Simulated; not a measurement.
# C6H4N2: single points with varied inputs

How do the results and run time of C6H4N2 respond when the settings are drawn wide?

Method: the settings change from run to run; program: unnamed code, Gaussian basis.

## Step 1: The relaxed structure

The geometry comes from an earlier relaxation with PBE0-D4 in a triple-zeta def2 set; it is a stationary point, not always the lowest conformer.

SMILES `N#Cc1ccccn1`, 12 atoms, charge 0, spin multiplicity 1.

Atoms are counted from 1 here; the program's logs count them from 0.

Bond lengths: N1–C2 1.150 Å, C2–C3 1.437 Å, C3–C4 1.391 Å, C3–N8 1.332 Å, C4–C5 1.384 Å, C4–H9 1.082 Å, C5–C6 1.384 Å, C5–H10 1.084 Å, C6–C7 1.389 Å, C6–H11 1.083 Å, C7–N8 1.324 Å, C7–H12 1.086 Å. Angles: N1–C2–C3 177.9°, C2–C3–C4 119.1°, C2–C3–N8 116.8°, C4–C3–N8 124.0°, C3–C4–C5 117.9°, C3–C4–H9 120.2°, C5–C4–H9 121.9°, C4–C5–C6 118.7°, C4–C5–H10 120.4°, C6–C5–H10 120.9°, C5–C6–C7 118.6°, C5–C6–H11 121.2°, C7–C6–H11 120.2°, C6–C7–N8 123.6°, C6–C7–H12 120.4°, N8–C7–H12 115.9°, C3–N8–C7 117.1°.

## Step 2: PBE-QIDH/6-31G*

Options: atoms shaken by 0.08 Å, the search for lower states set to off.

The input, in.yaml:

```yaml
crystal:
  periodic: [false, false, false]
  atoms:
    - {symbol: N, position_ang: [1.913151, -1.313702, 2.898143]}
    - {symbol: C, position_ang: [1.355755, -0.864743, 2.158443]}
    - {symbol: C, position_ang: [0.572741, -0.440931, 0.799241]}
    - {symbol: C, position_ang: [0.427419, 0.864179, 0.440337]}
    - {symbol: C, position_ang: [-0.453249, 1.375962, -0.481115]}
    - {symbol: C, position_ang: [-0.688114, 0.353910, -1.497485]}
    - {symbol: C, position_ang: [-0.599469, -1.061672, -1.090567]}
    - {symbol: N, position_ang: [0.183755, -1.386043, -0.011488]}
    - {symbol: H, position_ang: [0.601256, 1.695020, 1.282049]}
    - {symbol: H, position_ang: [-0.603988, 2.386954, -0.774926]}
    - {symbol: H, position_ang: [-1.413130, 0.550752, -2.334972]}
    - {symbol: H, position_ang: [-0.968959, -1.777877, -1.682033]}
basis:
  gaussian: {orbitals: "6-31G*"}
hamiltonian: {xc: {name: PBE-QIDH}}
scf: {lower_state_search: off}
output: {forces: true}
```

The run is started by

```
dft run in.yaml --threads 2 --pin off --events-out ev --progress --plain --max-ram 22528MiB --backend cpu
```

The program printed (excerpt; [...] marks lines left out):

```text
Functional definition: PBE-QIDH
  name "PBE-QIDH"
  cite "Brémond, Sancho-García, Pérez-Jiménez & Adamo, J. Chem. Phys. 141, 031101 (2014) doi:10.1063/1.4890314"
  cite "Perdew, Burke & Ernzerhof, Phys. Rev. Lett. 77, 3865 (1996) doi:10.1103/PhysRevLett.77.3865"
[...]
1272 factors; integrals over basis functions are off by at most 1.1e-3 eV
[...]
mean field -9236.66863179 eV, -339.4413113795 hartree, gradient 4.5e-6 eV, S^2 0.000000; 0 other end points of the search recorded, 0 dependent functions left out; unrestricted orbitals would lower it
8 core orbitals not correlated: weight in the atoms' cores, before any rotation towards them, 1.000 or more for the frozen orbitals, at most 0.000 for the correlated occupied ones
reference -9236.66863971 eV, -339.4413116706 hartree; 19, 19 occupied and 101, 101 virtual orbitals, 1272 factors
second order -32.77196721 eV of doubles, -0.00000000 eV of singles
[...]
Total energy: -9247.59262878 eV, -339.8427608644 hartree
Atom 0 at     1.913151    -1.313702     2.898143 Å, force    13.588793   -10.664338    18.585871 eV/Å
Atom 1 at     1.355755    -0.864743     2.158443 Å, force   -15.380386    11.395559   -22.397364 eV/Å
Atom 2 at     0.572741    -0.440931     0.799241 Å, force     2.222089    -1.128299     1.853550 eV/Å
Atom 3 at     0.427419     0.864179     0.440337 Å, force    -0.856152     5.800875     5.559658 eV/Å
Atom 4 at    -0.453249     1.375962    -0.481115 Å, force     1.662299    -4.333377    -4.536802 eV/Å
Atom 5 at    -0.688114     0.353910    -1.497485 Å, force    -3.410257    -1.321733     1.727887 eV/Å
Atom 6 at    -0.599469    -1.061672    -1.090567 Å, force     4.048840     6.392735     2.650913 eV/Å
Atom 7 at     0.183755    -1.386043    -0.011488 Å, force    -2.212565    -1.703219    -0.860407 eV/Å
Atom 8 at     0.601256     1.695020     1.282049 Å, force     0.475474    -2.168849    -1.727886 eV/Å
Atom 9 at    -0.603988     2.386954    -0.774926 Å, force    -0.136817     0.775088     0.569547 eV/Å
Atom 10 at    -1.413130     0.550752    -2.334972 Å, force     1.180806    -0.050099     0.677034 eV/Å
Atom 11 at    -0.968959    -1.777877    -1.682033 Å, force    -1.182125    -2.994342    -2.102001 eV/Å
Dipole moment:    -0.622650     0.714344    -0.803163 e Å
Checks for a lower state left out: starts, cluster_reference, orbital_swaps, neighbouring_geometries, increment
```

Wall time 11 s (2 threads of AMD EPYC 7R13, shared host); peak memory 0.63 GiB.

Largest force 29.463 eV/Å, dipole 5.97 D.

## Step 3: CCSD/def2-mTZVP

Set apart from the defaults: atoms shaken by 0.08 Å, relativity set to none.

The input, in.yaml:

```yaml
crystal:
  periodic: [false, false, false]
  atoms:
    - {symbol: N, position_ang: [1.893544, -1.282644, 2.837754]}
    - {symbol: C, position_ang: [1.177643, -0.866165, 1.991818]}
    - {symbol: C, position_ang: [0.609223, -0.554897, 0.845932]}
    - {symbol: C, position_ang: [0.342074, 0.987113, 0.645824]}
    - {symbol: C, position_ang: [-0.281174, 1.336396, -0.514399]}
    - {symbol: C, position_ang: [-0.880238, 0.257790, -1.440984]}
    - {symbol: C, position_ang: [-0.672919, -1.178208, -0.976627]}
    - {symbol: N, position_ang: [0.080252, -1.473818, -0.045694]}
    - {symbol: H, position_ang: [0.808526, 1.604601, 1.346112]}
    - {symbol: H, position_ang: [-0.526501, 2.386176, -0.751665]}
    - {symbol: H, position_ang: [-1.336947, 0.517936, -2.199644]}
    - {symbol: H, position_ang: [-0.987522, -1.874088, -1.807255]}
basis:
  gaussian: {orbitals: def2-mTZVP}
hamiltonian: {xc: {name: HF}, pseudopotentials: {relativity: none}}
correlation: {method: ccsd}
```

The run is started by

```
dft run in.yaml --threads 2 --pin off --events-out ev --progress --plain --max-ram 22528MiB --backend cuda --devices 0, --max-vram 18GiB
```

The program printed (excerpt; [...] marks lines left out):

```text
Functional definition: HF
  name "HF"
  cite "Fock, Z. Phys. 61, 126 (1930) doi:10.1007/BF01340294"
  parent pbe
[...]
1505 factors; integrals over basis functions are off by at most 1.0e-3 eV
[...]
mean field -9207.89189259 eV, -338.3837857194 hartree, gradient 6.8e-6 eV, S^2 0.000000; 0 other end points of the search recorded, 0 dependent functions left out; unrestricted orbitals would lower it
8 core orbitals not correlated: weight in the atoms' cores, before any rotation towards them, 1.000 or more for the frozen orbitals, at most 0.000 for the correlated occupied ones
reference -9207.89189259 eV, -338.3837857194 hartree; 19, 19 occupied and 137, 137 virtual orbitals, 1505 factors
second order -30.86712919 eV of doubles, -0.00000000 eV of singles
cycle   1  -29.76173301 eV  change     1.1e0 eV  update   1.7e-1
[...]
cycle  12  -31.18671978 eV  change   -3.6e-5 eV  update   1.8e-5
Total energy: -9239.07861237 eV, -339.5298765323 hartree
```

Run time: 2.2 s. Hardware: 1 × H100 (card shared with other runs) with 2 threads of AMD EPYC 7R13, shared host; peak host memory 0.82 GiB.

T1 0.014.

## Step 4: wPBEh/6-31G

This run has atoms shaken by 0.03 Å.

The input, in.yaml:

```yaml
crystal:
  periodic: [false, false, false]
  atoms:
    - {symbol: N, position_ang: [1.814737, -1.319401, 2.889774]}
    - {symbol: C, position_ang: [1.217993, -0.905899, 1.923304]}
    - {symbol: C, position_ang: [0.486146, -0.503361, 0.839904]}
    - {symbol: C, position_ang: [0.302705, 0.843641, 0.600316]}
    - {symbol: C, position_ang: [-0.369279, 1.300490, -0.488697]}
    - {symbol: C, position_ang: [-0.853228, 0.313542, -1.387686]}
    - {symbol: C, position_ang: [-0.611136, -1.063120, -1.067249]}
    - {symbol: N, position_ang: [0.094765, -1.421202, 0.007261]}
    - {symbol: H, position_ang: [0.742184, 1.567284, 1.333748]}
    - {symbol: H, position_ang: [-0.560703, 2.301652, -0.724476]}
    - {symbol: H, position_ang: [-1.392369, 0.546715, -2.201055]}
    - {symbol: H, position_ang: [-0.987946, -1.755016, -1.804677]}
basis:
  gaussian: {orbitals: 6-31G}
hamiltonian: {xc: {name: wPBEh}}
```

The run is started by

```
dft run in.yaml --threads 2 --pin off --events-out ev --progress --plain --max-ram 22528MiB --backend cpu
```

The program printed (excerpt; [...] marks lines left out):

```text
Functional definition: wPBEh
  name "wPBEh"
  cite "Heyd, Scuseria & Ernzerhof, J. Chem. Phys. 118, 8207 (2003) doi:10.1063/1.1564060"
  cite "Krukau, Vydrov, Izmaylov & Scuseria, J. Chem. Phys. 125, 224106 (2006) doi:10.1063/1.2404663"
  cite "Heyd & Scuseria, J. Chem. Phys. 120, 7274 (2004) doi:10.1063/1.1668634"
  cite "Ernzerhof & Perdew, J. Chem. Phys. 109, 3313 (1998) doi:10.1063/1.476928"
  cite "Perdew, Burke & Ernzerhof, Phys. Rev. Lett. 77, 3865 (1996) doi:10.1103/PhysRevLett.77.3865"
  parent pbe
[...]
1154 factors; integrals over basis functions are off by at most 2.2e-4 eV
118 factors; integrals over basis functions are off by at most 2.2e-7 eV
[...]
mean field -9252.66066166 eV, -340.0290076374 hartree, gradient 4.7e-5 eV, S^2 0.000000; 0 other end points of the search recorded, 0 dependent functions left out
reference -9252.66068610 eV, -340.0290085356 hartree; 27, 27 occupied and 53, 53 virtual orbitals, 1154 factors
Total energy: -9252.66068610 eV, -340.0290085356 hartree
```

It took 2.4 s on 2 threads of AMD EPYC 7R13, shared host; peak memory 0.63 GiB.

## Step 5: HF/6-31G*

This run has multiplicity 3, coordinates scaled by 1.05.

The input, in.yaml:

```yaml
crystal:
  periodic: [false, false, false]
  atoms:
    - {symbol: N, position_ang: [1.939100, -1.303897, 3.062502]}
    - {symbol: C, position_ang: [1.321156, -0.977177, 2.077376]}
    - {symbol: C, position_ang: [0.555737, -0.515017, 0.861352]}
    - {symbol: C, position_ang: [0.356464, 0.916380, 0.647802]}
    - {symbol: C, position_ang: [-0.383953, 1.331696, -0.531373]}
    - {symbol: C, position_ang: [-0.887308, 0.311391, -1.435235]}
    - {symbol: C, position_ang: [-0.628063, -1.089382, -1.120912]}
    - {symbol: N, position_ang: [0.077755, -1.508880, 0.001204]}
    - {symbol: H, position_ang: [0.774192, 1.668333, 1.390589]}
    - {symbol: H, position_ang: [-0.563590, 2.435847, -0.738576]}
    - {symbol: H, position_ang: [-1.471992, 0.588378, -2.370387]}
    - {symbol: H, position_ang: [-1.008649, -1.915527, -1.808539]}
basis:
  gaussian: {orbitals: "6-31G*"}
magnetization: {spin_polarized: true, initial_magnetization: 2}
hamiltonian: {xc: {name: HF}}
```

Launched as before.

The program printed (excerpt; [...] marks lines left out):

```text
Functional definition: HF
  name "HF"
  cite "Fock, Z. Phys. 61, 126 (1930) doi:10.1007/BF01340294"
  parent pbe
[...]
1276 factors; integrals over basis functions are off by at most 7.8e-4 eV
[...]
mean field -9205.40945497 eV, -338.2925578195 hartree, gradient 1.9e-5 eV, S^2 2.820948; 5 other end points of the search recorded, 0 dependent functions left out
reference -9205.40945497 eV, -338.2925578195 hartree; 28, 26 occupied and 100, 102 virtual orbitals, 1276 factors
Total energy: -9205.40945497 eV, -338.2925578195 hartree
```

Wall time 22 s (2 threads of AMD EPYC 7R13, shared host); peak memory 0.63 GiB.

⟨S²⟩ 2.821. The spin excess of 0.82 shows a contaminated determinant.

## Step 6: revPBE/STO-3G

This run has multiplicity 3, restricted open-shell orbitals, D3(BJ) with three-body dispersion, high accuracy.

The input, in.yaml:

```yaml
crystal:
  periodic: [false, false, false]
  atoms:
    - {symbol: N, position_ang: [1.846762, -1.241807, 2.916669]}
    - {symbol: C, position_ang: [1.258244, -0.930644, 1.978453]}
    - {symbol: C, position_ang: [0.529274, -0.490493, 0.820335]}
    - {symbol: C, position_ang: [0.339489, 0.872742, 0.616954]}
    - {symbol: C, position_ang: [-0.365669, 1.268282, -0.506069]}
    - {symbol: C, position_ang: [-0.845055, 0.296563, -1.366890]}
    - {symbol: C, position_ang: [-0.598155, -1.037506, -1.067535]}
    - {symbol: N, position_ang: [0.074053, -1.437028, 0.001147]}
    - {symbol: H, position_ang: [0.737326, 1.588889, 1.324371]}
    - {symbol: H, position_ang: [-0.536753, 2.319854, -0.703406]}
    - {symbol: H, position_ang: [-1.401897, 0.560360, -2.257511]}
    - {symbol: H, position_ang: [-0.960618, -1.824311, -1.722418]}
basis:
  gaussian: {orbitals: STO-3G}
magnetization: {spin_polarized: false, initial_magnetization: 2}
hamiltonian: {xc: {name: revPBE}, dispersion: d3bjatm}
accuracy: high
```

The command is unchanged.

The program printed (excerpt; [...] marks lines left out):

```text
Functional definition: revPBE
  name "revPBE"
  cite "Zhang & Yang, Phys. Rev. Lett. 80, 890 (1998) doi:10.1103/PhysRevLett.80.890"
  cite "Perdew, Burke & Ernzerhof, Phys. Rev. Lett. 77, 3865 (1996) doi:10.1103/PhysRevLett.77.3865"
[...]
976 factors; integrals over basis functions are off by at most 3.5e-8 eV
[...]
mean field -9143.52072420 eV, -336.0181889132 hartree, gradient 1.2e-8 eV, S^2 2.000000; 12 other end points of the search recorded, 0 dependent functions left out
reference -9143.52072730 eV, -336.0181890275 hartree; 28, 26 occupied and 16, 18 virtual orbitals, 976 factors
Total energy: -9144.38216556 eV, -336.0498462996 hartree
```

It took 13 s on 2 threads of AMD EPYC 7R13, shared host; peak memory 0.63 GiB.

(Part 1 of 2 ends here.)
